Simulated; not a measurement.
Nudged elastic band run: Si₁₅O₃₂, charge +2

input.yaml

```yaml
crystal:
  lattice:
    - [-10.08, 0.0, 0.0]
    - [0.0, -8.74, 0.0]
    - [0.0, 0.0, 8.24]
  atoms:
    - { symbol: Si, position: [0.50033883, 0.30233926, 0.56598832] }
    - { symbol: Si, position: [0.50358543, 0.64505108, 0.43587622] }
    - { symbol: Si, position: [0.48318914, 0.33123425, 0.94287689] }
    - { symbol: Si, position: [0.46960046, 0.66716755, 0.05376397] }
    - { symbol: O, position: [0.4668723, 0.6319025, 0.24701643] }
    - { symbol: O, position: [0.46656667, 0.27327119, 0.75318717] }
    - { symbol: O, position: [0.46677676, 0.47431816, 0.51177424] }
    - { symbol: O, position: [0.50655133, 0.51400649, -0.05071419] }
    - { symbol: O, position: [0.41422639, 0.77697496, 0.53182608] }
    - { symbol: O, position: [0.39401202, 0.14446714, 0.46418958] }
    - { symbol: O, position: [0.57295239, 0.80230456, 1.00822414] }
    - { symbol: O, position: [0.60075462, 0.23569961, 0.02596334] }
    - { symbol: Si, position: [0.27801247, 0.8592471, 0.5795096] }
    - { symbol: Si, position: [0.22392711, 0.85793524, 0.95993497] }
    - { symbol: Si, position: [0.23063335, 0.18518184, 0.10686091] }
    - { symbol: O, position: [0.22909701, 0.25298974, 0.32045951] }
    - { symbol: O, position: [0.25244301, 0.89663127, 0.76702037] }
    - { symbol: O, position: [0.30355357, 0.0793513, 0.55928685] }
    - { symbol: O, position: [0.25685401, 0.00583816, 0.07905441] }
    - { symbol: O, position: [0.13775944, 0.19110042, 0.42082771] }
    - { symbol: O, position: [0.15575356, 0.79083616, 0.47858945] }
    - { symbol: O, position: [0.3464309, 0.29340251, 1.04280218] }
    - { symbol: O, position: [0.31832943, 0.71752505, 0.00951028] }
    - { symbol: Si, position: [0.03664514, 0.32445575, 0.55267293] }
    - { symbol: Si, position: [0.0332592, 0.67028237, 0.43594587] }
    - { symbol: Si, position: [1.00288482, 0.33954185, 0.9221772] }
    - { symbol: Si, position: [0.97873619, 0.67753716, 0.04992303] }
    - { symbol: O, position: [0.00782559, 0.66845939, 0.24377909] }
    - { symbol: O, position: [0.0699398, 0.30199067, 0.74255927] }
    - { symbol: O, position: [1.07230098, 0.49291694, 0.48900161] }
    - { symbol: O, position: [0.02239016, 0.51880341, -0.0392632] }
    - { symbol: O, position: [0.9068373, 0.72400863, 0.54121386] }
    - { symbol: O, position: [0.89725191, 0.24568668, 0.51335945] }
    - { symbol: O, position: [0.06861726, 0.81592018, 0.97436891] }
    - { symbol: O, position: [0.08436736, 0.23641688, 0.05591378] }
    - { symbol: Si, position: [0.76183257, 0.80562658, 0.55316134] }
    - { symbol: Si, position: [0.77275557, 0.15577108, 0.42615399] }
    - { symbol: Si, position: [0.7211224, 0.83278961, 0.93582506] }
    - { symbol: Si, position: [0.75275837, 0.17729297, 0.0436507] }
    - { symbol: O, position: [0.79076051, 0.18719653, 0.23520268] }
    - { symbol: O, position: [0.71625375, 0.81686408, 0.7399742] }
    - { symbol: O, position: [0.76934963, -0.02424574, 0.47023434] }
    - { symbol: O, position: [0.76867831, 0.0042383, -0.01934581] }
    - { symbol: O, position: [0.636271, 0.23772719, 0.49467634] }
    - { symbol: O, position: [0.65682974, 0.69413811, 0.45833148] }
    - { symbol: O, position: [0.8491181, 0.28766081, 0.93428814] }
    - { symbol: O, position: [0.82333236, 0.70998073, 0.01640881] }
total_charge: 2
basis:
  ecutwfc: 420.0
kpoints:
  mp_grid: { grid: [1, 1, 2] }
hamiltonian:
  xc: pbe
  pseudopotentials: { kind: paw, paw: { folder: soft_1 } }
scf:
  occupations: { method: gaussian, width: 0.05 }
  lower_state_search: "off"
neb:
  images: 7
  f_tol: 0.05
  initial_path: idpp
  max_iterations: 17
  final_atoms:
    - { symbol: Si, position: [0.27160118, 0.16884577, 0.45984715] }
    - { symbol: Si, position: [0.53590329, 0.64690308, 0.41861919] }
    - { symbol: Si, position: [0.45382072, 0.30831358, 0.90474434] }
    - { symbol: Si, position: [0.51413896, 0.63166805, 0.04424554] }
    - { symbol: O, position: [0.50606182, 0.58427062, 0.23829404] }
    - { symbol: O, position: [0.43360817, 0.22133563, 0.70912254] }
    - { symbol: O, position: [0.6153534, 0.48482587, 0.51745864] }
    - { symbol: O, position: [0.48154021, 0.48784198, -0.07928475] }
    - { symbol: O, position: [0.40843357, 0.71027139, 0.51602498] }
    - { symbol: O, position: [0.39494774, 0.28954989, 0.56810258] }
    - { symbol: O, position: [0.66459819, 0.6825581, 1.00689184] }
    - { symbol: O, position: [0.56864422, 0.20279894, -0.02114497] }
    - { symbol: Si, position: [0.28277478, 0.82219098, 0.56659687] }
    - { symbol: Si, position: [0.25940395, 0.81089859, 0.95428171] }
    - { symbol: Si, position: [0.22004031, 0.15576128, 0.08425676] }
    - { symbol: O, position: [0.2869189, 0.17796024, 0.26567006] }
    - { symbol: O, position: [0.25299888, 0.80559193, 0.75741141] }
    - { symbol: O, position: [0.31193497, 0.00418409, 0.52881251] }
    - { symbol: O, position: [0.22868521, -0.01903511, 0.02483015] }
    - { symbol: O, position: [0.13699016, 0.2565413, 0.50892848] }
    - { symbol: O, position: [0.15704173, 0.77870136, 0.45477829] }
    - { symbol: O, position: [0.30735756, 0.26825844, 0.96688435] }
    - { symbol: O, position: [0.40885212, 0.76706597, 0.01225175] }
    - { symbol: Si, position: [0.01245377, 0.36079576, 0.57844318] }
    - { symbol: Si, position: [0.008464, 0.70859507, 0.44237995] }
    - { symbol: Si, position: [0.97154177, 0.32101352, 0.95550818] }
    - { symbol: Si, position: [0.99709325, 0.66295976, 0.06635945] }
    - { symbol: O, position: [-0.03634658, 0.70301983, 0.25430663] }
    - { symbol: O, position: [0.02703972, 0.34307443, 0.77214958] }
    - { symbol: O, position: [1.01531384, 0.53801192, 0.52380944] }
    - { symbol: O, position: [-0.04445586, 0.48522836, 0.04223548] }
    - { symbol: O, position: [0.90393382, 0.82438825, 0.53293045] }
    - { symbol: O, position: [0.87222111, 0.29201268, 0.5068976] }
    - { symbol: O, position: [0.15362675, 0.68859513, 1.02679866] }
    - { symbol: O, position: [0.06805946, 0.21546925, 0.07050548] }
    - { symbol: Si, position: [0.74986182, 0.87255676, 0.55781529] }
    - { symbol: Si, position: [0.74432388, 0.21476819, 0.42781798] }
    - { symbol: Si, position: [0.75413141, 0.82061679, 0.93356871] }
    - { symbol: Si, position: [0.71573167, 0.15561223, 0.0463042] }
    - { symbol: O, position: [0.73582274, 0.21431272, 0.23395203] }
    - { symbol: O, position: [0.70962805, 0.85329067, 0.74651557] }
    - { symbol: O, position: [0.71304321, 0.05084648, 0.50685356] }
    - { symbol: O, position: [0.72771334, -0.02780718, 0.04402564] }
    - { symbol: O, position: [0.59986501, 0.34846146, 0.43931375] }
    - { symbol: O, position: [0.6581169, 0.76387062, 0.43942524] }
    - { symbol: O, position: [0.82749138, 0.23822366, 0.93656435] }
    - { symbol: O, position: [0.90937549, 0.77158167, -0.05440387] }
  order_check: false
```

Run as:

```bash
$ dft run input.yaml --threads 2 --pin off --max-ram 5120MiB --backend cpu --events-out ev --progress --plain --runs-dir out
```

Output, in part (warnings, iteration lines):

```
NEB end point (image 0): max|allowed force component| = 2.525e-2 eV/Å (the criterion of neb.relax_end_points is 1.000e-2)
NEB end point (image 8): max|allowed force component| = 2.309e-2 eV/Å (the criterion of neb.relax_end_points is 1.000e-2)
NEB iter   1: max|band force component| = 4.922e0 eV/Å  barrier→ = 14.7744 eV  barrier← = 14.3135 eV  Δτ_max = 0.2000 Å  (198 SCF iters)
NEB iter   2: max|band force component| = 4.820e0 eV/Å  barrier→ = 11.5722 eV  barrier← = 11.1113 eV  Δτ_max = 0.2000 Å  (122 SCF iters)
NEB iter   3: max|band force component| = 2.985e0 eV/Å  barrier→ = 8.9822 eV  barrier← = 8.5212 eV  Δτ_max = 0.2000 Å  (120 SCF iters)
NEB iter   4: max|band force component| = 4.453e0 eV/Å  barrier→ = 7.7371 eV  barrier← = 7.2762 eV  Δτ_max = 0.1049 Å  (120 SCF iters)
NEB iter   5: max|band force component| = 1.314e0 eV/Å  barrier→ = 6.9481 eV  barrier← = 6.4872 eV  Δτ_max = 0.2000 Å  (117 SCF iters)
NEB iter   6: max|band force component| = 1.550e0 eV/Å  barrier→ = 6.2740 eV  barrier← = 5.8130 eV  Δτ_max = 0.1010 Å  (116 SCF iters)
NEB iter   7: max|band force component| = 1.212e0 eV/Å  barrier→ = 5.7540 eV  barrier← = 5.2931 eV  Δτ_max = 0.1015 Å  (111 SCF iters)
NEB iter   8: max|band force component| = 7.452e-1 eV/Å  barrier→ = 5.3440 eV  barrier← = 4.8831 eV  Δτ_max = 0.1006 Å  (108 SCF iters)
[... lines left out ...]
NEB iter  14: max|band force component| = 1.170e0 eV/Å  barrier→ = 4.9310 eV  barrier← = 4.4701 eV  CI = image 3  Δτ_max = 0.2000 Å  (111 SCF iters)
NEB iter  15: max|band force component| = 8.838e-1 eV/Å  barrier→ = 5.0284 eV  barrier← = 4.5674 eV  CI = image 3  Δτ_max = 0.2000 Å  (103 SCF iters)
NEB iter  16: max|band force component| = 8.903e-1 eV/Å  barrier→ = 4.9252 eV  barrier← = 4.4642 eV  CI = image 3  Δτ_max = 0.2000 Å  (92 SCF iters)
Error: NEB band did not converge after 17 iterations: max|band force component| = 1.81e0 eV/Å (threshold 5.0e-2); raise `neb.max_iterations` in a new run, which can start from the last band evaluated (`neb.initial_path`, with `crystal.atoms` and `neb.final_atoms` set to its first and last images), …
```

The run ended unconverged. The band didn't meet its force threshold, so its energies are provisional: the largest band force was still 1.81 eV/Å, and over the last iterations the top moved between 4.87 and 5.03 eV. Neighbouring images lie up to 2.1 Å apart, so the band is torn or far too coarse. Limits of this set-up: coarse k mesh, no spin, though dangling bonds at a vacancy may carry it, a small cell, in which the defect meets its images, charged cell in a uniform background, uncorrected.

Final band (atoms are numbered from 1 in the order of the input):

```tsv
image	path coordinate (Å)	energy (eV)	Si1–O6 (Å)	Si1–O7 (Å)	Si1–O44 (Å)
0	0.00	0.00	1.60	1.60	1.59
1	1.80	0.25	1.61	1.60	1.60
2	3.61	1.64	1.62	1.59	1.62
3	5.41	4.87	1.65	1.73	2.27
4	7.38	2.83	1.69	2.70	3.39
5	9.35	3.83	1.86	2.79	2.88
6	11.31	1.06	2.73	3.79	3.35
7	13.42	0.66	2.67	4.34	3.54
8	15.53	0.46	2.66	4.46	3.67
```

Run time: 32 min on 2 threads of Arm Neoverse V2, with other jobs on the host, peak memory 2.3 GiB.
